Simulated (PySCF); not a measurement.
# Dy(56+), Dy(57+), Dy(58+): ionisation energies in even-tempered 17s10p6d5f4g

Wanted: the ionisation energy of dysprosium, up a ladder of methods.

Method: unrestricted determinants in a Gaussian basis, no spin-orbit coupling in the energies. Code: PySCF 2.14.0.

### Step 1. The system

| Quantity | Value |
| --- | --- |
| Element | dysprosium (Z = 66) |
| Basis | an uncontracted even-tempered set (17 s from 33 bohr⁻², ratio 2.2; 10 p from 43 bohr⁻², ratio 2.2; 6 d from 170 bohr⁻², ratio 2.4; 5 f from 260 bohr⁻², ratio 2.4; 4 g from 390 bohr⁻², ratio 2.4) |
| Hamiltonian | the non-relativistic Hamiltonian (point nucleus) |
| State 1 | Dy(56+): [Ne], closed-shell 1S |
| State 2 | Dy(57+): [He] 2s2 2p5, 2P determinant |
| State 3 | Dy(58+): [He] 2s2 2p4, high-spin 3P determinant |
| Methods | UHF, LDA, PBE, PBE0, r2SCAN, B2PLYP, PW91, MP2 |
| Core shells frozen in the correlated runs | all electrons: nothing (for Dy(56+)) |

Outer shells as boxes (Hund's rule):

Dy56+ [Ne]
```
[He] core
2s [↑↓]
2p [↑↓][↑↓][↑↓]
```

Dy57+ [He] 2s2 2p5
```
[He] core
2s [↑↓]
2p [↑↓][↑↓][↑ ]
```

Dy58+ [He] 2s2 2p4
```
[He] core
2s [↑↓]
2p [↑↓][↑ ][↑ ]
```

One driver process ran all states and methods and kept the integrals in memory. Each run is shown as a PySCF script that sums up its settings (the driver passes frozen orbitals as a list and adds second-order terms of double hybrids); the logs are those of the runs themselves. The driver starts from symmetry-adapted Hartree-Fock orbitals, holds the occupation by maximum overlap and uses a logarithmic radial grid for functionals, so a plain start would take other cycles.

The integrals over 148 functions and the set-up took 2.2 s of CPU time.

### Step 2. Dy(56+)

**UHF**

The input, input.py:

```python
from pyscf import gto, scf, dft, mp, cc
mol = gto.M(atom="Dy 0 0 0", charge=56, spin=0, symmetry="D2h",
            basis=gto.etbs([(0, 17, 33, 2.2), (1, 10, 43, 2.2), (2, 6, 170, 2.4), (3, 5, 260, 2.4), (4, 4, 390, 2.4)]))
mf = scf.UHF(mol)
mf.irrep_nelec = {'Ag': (2, 2), 'B1u': (1, 1), 'B2u': (1, 1), 'B3u': (1, 1)}
mf.kernel()
```

The log of the run:

```text
damping factor = 0
level_shift factor = 0
DIIS = <class 'pyscf.scf.diis.CDIIS'>
diis_start_cycle = 1
diis_space = 10
diis_damp = 0
SCF conv_tol = 1e-09
SCF conv_tol_grad = None
number electrons alpha = 5  beta = 5
cycle= 1 E= -8148.68504732457  delta_E= 1e-11  |g|= 1.95e-07  |ddm|= 1.37e-07
converged SCF energy = -8148.68504732457  <S^2> = 1.7763568e-15  2S+1 = 1
```

CPU time 26 s on a shared host, the integrals not counted.

The occupied shells:

```
shell  electrons  mean orbital energy (eV)  spread (eV)  rms radius (bohr)
   1s          2                  -55081.6            0             0.0265
   2s          2                  -12338.6            0              0.103
   2p          6                  -11999.1            0             0.0891
```

⟨S²⟩ = 0.000, ⟨L²⟩ = 0.00.

Spin-orbit constants on these orbitals (cm⁻¹; bare nucleus, screened nucleus, mean field): 2p 3342000, 3240000, 3197000.

A non-relativistic calculation at this Z misses sizeable relativistic shifts. The p, d and f levels are scalar averages; spin-orbit coupling splits them strongly at this Z.

**LDA**

Changes to input.py:

```diff
@@ -3,3 +3,3 @@
             basis=gto.etbs([(0, 17, 33, 2.2), (1, 10, 43, 2.2), (2, 6, 170, 2.4), (3, 5, 260, 2.4), (4, 4, 390, 2.4)]))
-mf = scf.UHF(mol)
+mf = dft.UKS(mol, xc="LDA,VWN")
 mf.irrep_nelec = {'Ag': (2, 2), 'B1u': (1, 1), 'B2u': (1, 1), 'B3u': (1, 1)}
```

The log of the run:

```text
damping factor = 0
level_shift factor = 0
DIIS = <class 'pyscf.scf.diis.CDIIS'>
diis_start_cycle = 1
diis_space = 10
diis_damp = 0
SCF conv_tol = 1e-09
SCF conv_tol_grad = None
number electrons alpha = 5  beta = 5
XC functionals = LDA,VWN
    P. A. M. Dirac.,  Math. Proc. Cambridge Philos. Soc. 26, 376 (1930)
    F. Bloch.,  Z. Phys. 57, 545 (1929)
    S. H. Vosko, L. Wilk, and M. Nusair.,  Can. J. Phys. 58, 1200 (1980)
cycle= 1 E= -8141.15825175252  delta_E= -0.0092  |g|= 0.0431  |ddm|= 0.0106
cycle= 2 E= -8141.15825463707  delta_E= -2.88e-06  |g|= 0.00227  |ddm|= 0.000142
cycle= 3 E= -8141.15825464729  delta_E= -1.02e-08  |g|= 2.32e-05  |ddm|= 7.29e-06
cycle= 4 E= -8141.15825464729  delta_E= -7.28e-12  |g|= 2.88e-08  |ddm|= 7.52e-08
converged SCF energy = -8141.15825464729  <S^2> = -1.7763568e-15  2S+1 = 1
```

It used 0.96 s of CPU time after the integrals (shared host).

**PBE**

The input, input.py:

```python
from pyscf import gto, scf, dft, mp, cc
mol = gto.M(atom="Dy 0 0 0", charge=56, spin=0, symmetry="D2h",
            basis=gto.etbs([(0, 17, 33, 2.2), (1, 10, 43, 2.2), (2, 6, 170, 2.4), (3, 5, 260, 2.4), (4, 4, 390, 2.4)]))
mf = dft.UKS(mol, xc="PBE")
mf.irrep_nelec = {'Ag': (2, 2), 'B1u': (1, 1), 'B2u': (1, 1), 'B3u': (1, 1)}
mf.kernel()
```

The log of the run:

```text
damping factor = 0
level_shift factor = 0
DIIS = <class 'pyscf.scf.diis.CDIIS'>
diis_start_cycle = 1
diis_space = 10
diis_damp = 0
SCF conv_tol = 1e-09
SCF conv_tol_grad = None
number electrons alpha = 5  beta = 5
XC functionals = PBE
    J. P. Perdew, K. Burke, and M. Ernzerhof.,  Phys. Rev. Lett. 77, 3865 (1996)
    J. P. Perdew, K. Burke, and M. Ernzerhof.,  Phys. Rev. Lett. 78, 1396 (1997)
    J. P. Perdew, K. Burke, and M. Ernzerhof.,  Phys. Rev. Lett. 77, 3865 (1996)
    J. P. Perdew, K. Burke, and M. Ernzerhof.,  Phys. Rev. Lett. 78, 1396 (1997)
cycle= 1 E= -8147.96477530858  delta_E= -0.00517  |g|= 0.0108  |ddm|= 0.00942
cycle= 2 E= -8147.96477556827  delta_E= -2.6e-07  |g|= 0.000607  |ddm|= 5.59e-05
cycle= 3 E= -8147.96477556908  delta_E= -8.11e-10  |g|= 1.1e-05  |ddm|= 2.18e-06
converged SCF energy = -8147.96477556908  <S^2> = 0  2S+1 = 1
```

CPU time 0.99 s on a shared host, the integrals not counted.

**PBE0**

The input, input.py:

```python
from pyscf import gto, scf, dft, mp, cc
mol = gto.M(atom="Dy 0 0 0", charge=56, spin=0, symmetry="D2h",
            basis=gto.etbs([(0, 17, 33, 2.2), (1, 10, 43, 2.2), (2, 6, 170, 2.4), (3, 5, 260, 2.4), (4, 4, 390, 2.4)]))
mf = dft.UKS(mol, xc="PBE0")
mf.irrep_nelec = {'Ag': (2, 2), 'B1u': (1, 1), 'B2u': (1, 1), 'B3u': (1, 1)}
mf.kernel()
```

The log of the run:

```text
damping factor = 0
level_shift factor = 0
DIIS = <class 'pyscf.scf.diis.CDIIS'>
diis_start_cycle = 1
diis_space = 10
diis_damp = 0
SCF conv_tol = 1e-09
SCF conv_tol_grad = None
number electrons alpha = 5  beta = 5
XC functionals = PBE0
    C. Adamo and V. Barone.,  J. Chem. Phys. 110, 6158 (1999)
    M. Ernzerhof and G. E. Scuseria.,  J. Chem. Phys. 110, 5029 (1999)
cycle= 1 E= -8148.25590955429  delta_E= -0.00284  |g|= 0.00847  |ddm|= 0.00693
cycle= 2 E= -8148.25590966852  delta_E= -1.14e-07  |g|= 0.00031  |ddm|= 3.06e-05
cycle= 3 E= -8148.25590966872  delta_E= -1.99e-10  |g|= 9.93e-06  |ddm|= 1.11e-06
converged SCF energy = -8148.25590966872  <S^2> = 1.7763568e-15  2S+1 = 1
```

It used 3.5 s of CPU time after the integrals (shared host).

**r2SCAN**

The input, input.py:

```python
from pyscf import gto, scf, dft, mp, cc
mol = gto.M(atom="Dy 0 0 0", charge=56, spin=0, symmetry="D2h",
            basis=gto.etbs([(0, 17, 33, 2.2), (1, 10, 43, 2.2), (2, 6, 170, 2.4), (3, 5, 260, 2.4), (4, 4, 390, 2.4)]))
mf = dft.UKS(mol, xc="R2SCAN")
mf.irrep_nelec = {'Ag': (2, 2), 'B1u': (1, 1), 'B2u': (1, 1), 'B3u': (1, 1)}
mf.kernel()
```

The log of the run:

```text
damping factor = 0
level_shift factor = 0
DIIS = <class 'pyscf.scf.diis.CDIIS'>
diis_start_cycle = 1
diis_space = 10
diis_damp = 0
SCF conv_tol = 1e-09
SCF conv_tol_grad = None
number electrons alpha = 5  beta = 5
XC functionals = R2SCAN
    J. W. Furness, A. D. Kaplan, J. Ning, J. P. Perdew, and J. Sun.,  J. Phys. Chem. Lett. 11, 8208-8215 (2020)
    J. W. Furness, A. D. Kaplan, J. Ning, J. P. Perdew, and J. Sun.,  J. Phys. Chem. Lett. 11, 9248-9248 (2020)
    J. W. Furness, A. D. Kaplan, J. Ning, J. P. Perdew, and J. Sun.,  J. Phys. Chem. Lett. 11, 8208-8215 (2020)
    J. W. Furness, A. D. Kaplan, J. Ning, J. P. Perdew, and J. Sun.,  J. Phys. Chem. Lett. 11, 9248-9248 (2020)
cycle= 1 E= -8149.06646320183  delta_E= -0.00274  |g|= 0.00844  |ddm|= 0.00581
cycle= 2 E= -8149.06646322596  delta_E= -2.41e-08  |g|= 8.56e-05  |ddm|= 1.56e-05
cycle= 3 E= -8149.06646322597  delta_E= -1e-11  |g|= 3.59e-06  |ddm|= 2.21e-07
converged SCF energy = -8149.06646322597  <S^2> = 3.5527137e-15  2S+1 = 1
```

CPU time 1.5 s on a shared host, the integrals not counted.

**B2PLYP**

The input, input.py:

```python
from pyscf import gto, scf, dft, mp, cc
mol = gto.M(atom="Dy 0 0 0", charge=56, spin=0, symmetry="D2h",
            basis=gto.etbs([(0, 17, 33, 2.2), (1, 10, 43, 2.2), (2, 6, 170, 2.4), (3, 5, 260, 2.4), (4, 4, 390, 2.4)]))
mf = dft.UKS(mol, xc="0.53*HF + 0.47*B88, 0.73*LYP")
mf.irrep_nelec = {'Ag': (2, 2), 'B1u': (1, 1), 'B2u': (1, 1), 'B3u': (1, 1)}
mf.kernel()
```

The log of the run:

```text
damping factor = 0
level_shift factor = 0
DIIS = <class 'pyscf.scf.diis.CDIIS'>
diis_start_cycle = 1
diis_space = 10
diis_damp = 0
SCF conv_tol = 1e-09
SCF conv_tol_grad = None
number electrons alpha = 5  beta = 5
XC functionals = 0.53*HF + 0.47*B88, 0.73*LYP
    A. D. Becke.,  Phys. Rev. A 38, 3098 (1988)
    C. Lee, W. Yang, and R. G. Parr.,  Phys. Rev. B 37, 785 (1988)
    B. Miehlich, A. Savin, H. Stoll, and H. Preuss.,  Chem. Phys. Lett. 157, 200 (1989)
cycle= 1 E= -8148.84320382006  delta_E= -0.00117  |g|= 0.00755  |ddm|= 0.0041
cycle= 2 E= -8148.84320390072  delta_E= -8.07e-08  |g|= 6.83e-05  |ddm|= 3.61e-05
cycle= 3 E= -8148.84320390073  delta_E= -1e-11  |g|= 8.55e-07  |ddm|= 4.45e-07
converged SCF energy = -8148.84320390073  <S^2> = 8.8817842e-16  2S+1 = 1
```

It used 7.6 s of CPU time after the integrals (shared host).

Script and log cover the SCF part. The PT2 part, added by the driver, -0.39684 hartree before scaling by 0.27, brings the total to -8148.950351 hartree.

**PW91**

The input, input.py:

```python
from pyscf import gto, scf, dft, mp, cc
mol = gto.M(atom="Dy 0 0 0", charge=56, spin=0, symmetry="D2h",
            basis=gto.etbs([(0, 17, 33, 2.2), (1, 10, 43, 2.2), (2, 6, 170, 2.4), (3, 5, 260, 2.4), (4, 4, 390, 2.4)]))
mf = dft.UKS(mol, xc="PW91,PW91")
mf.irrep_nelec = {'Ag': (2, 2), 'B1u': (1, 1), 'B2u': (1, 1), 'B3u': (1, 1)}
mf.kernel()
```

The log of the run:

```text
damping factor = 0
level_shift factor = 0
DIIS = <class 'pyscf.scf.diis.CDIIS'>
diis_start_cycle = 1
diis_space = 10
diis_damp = 0
SCF conv_tol = 1e-09
SCF conv_tol_grad = None
number electrons alpha = 5  beta = 5
XC functionals = PW91,PW91
    J. P. Perdew. In P. Ziesche and H. Eschrig, editors, Proceedings of the 75. WE-Heraeus-Seminar and 21st Annual International Symposium on Electronic Structure of Solids, 11. Berlin, 1991. Akademie Verlag.
    J. P. Perdew, J. A. Chevary, S. H. Vosko, K. A. Jackson, M. R. Pederson, D. J. Singh, and C. Fiolhais.,  Phys. Rev. B 46, 6671 (1992)
    J. P. Perdew, J. A. Chevary, S. H. Vosko, K. A. Jackson, M. R. Pederson, D. J. Singh, and C. Fiolhais.,  Phys. Rev. B 48, 4978 (1993)
    J. P. Perdew. In P. Ziesche and H. Eschrig, editors, Proceedings of the 75. WE-Heraeus-Seminar and 21st Annual International Symposium on Electronic Structure of Solids, 11. Berlin, 1991. Akademie Verlag.
    J. P. Perdew, J. A. Chevary, S. H. Vosko, K. A. Jackson, M. R. Pederson, D. J. Singh, and C. Fiolhais.,  Phys. Rev. B 46, 6671 (1992)
    J. P. Perdew, J. A. Chevary, S. H. Vosko, K. A. Jackson, M. R. Pederson, D. J. Singh, and C. Fiolhais.,  Phys. Rev. B 48, 4978 (1993)
cycle= 1 E= -8148.54620966093  delta_E= -0.00559  |g|= 0.00845  |ddm|= 0.0098
cycle= 2 E= -8148.54620978438  delta_E= -1.23e-07  |g|= 0.000332  |ddm|= 4.51e-05
cycle= 3 E= -8148.54620978464  delta_E= -2.51e-10  |g|= 1.53e-05  |ddm|= 1.27e-06
converged SCF energy = -8148.54620978464  <S^2> = 1.7763568e-15  2S+1 = 1
```

It used 1 s of CPU time after the integrals (shared host).

**MP2 (all electrons)**

The input, input.py:

```python
from pyscf import gto, scf, dft, mp, cc
mol = gto.M(atom="Dy 0 0 0", charge=56, spin=0, symmetry="D2h",
            basis=gto.etbs([(0, 17, 33, 2.2), (1, 10, 43, 2.2), (2, 6, 170, 2.4), (3, 5, 260, 2.4), (4, 4, 390, 2.4)]))
mf = scf.UHF(mol)
mf.irrep_nelec = {'Ag': (2, 2), 'B1u': (1, 1), 'B2u': (1, 1), 'B3u': (1, 1)}
mf.kernel()
mp.UMP2(mf, frozen=[[137, 138, 139, 140, 141, 142, 143, 144, 145, 146, 147], [137, 138, 139, 140, 141, 142, 143, 144, 145, 146, 147]]).kernel()
```

The driver printed no log here.

It used 4.5 s of CPU time after the integrals (shared host).

With 10 electrons correlated, the MP2 correlation energy is -0.39346 hartree (-0.09520 same spin, -0.29826 opposite spin); the SCS form gives -0.38964. Largest pairs of shells: 2p-2p -0.2220, 2s-2p -0.0713, 1s-2p -0.0445, 1s-1s -0.0353, 2s-2s -0.0121.

Radial density 4πr²ρ of Dy(56+) at UHF:

| r (bohr) | density |
| --- | --- |
| 0.000406 | 0.395 |
| 0.000684 | 1.08 |
| 0.00115 | 2.86 |
| 0.00193 | 7.31 |
| 0.00325 | 17.4 |
| 0.00547 | 36.7 |
| 0.00921 | 63.8 |
| 0.0155 | 81.4 |
| 0.0260 | 72.4 |
| 0.0438 | 74.7 |
| 0.0737 | 92.4 |
| 0.124 | 38.2 |
| 0.208 | 1.93 |
| 0.351 | 0.00358 |

(Part 1 of 3 ends here.)
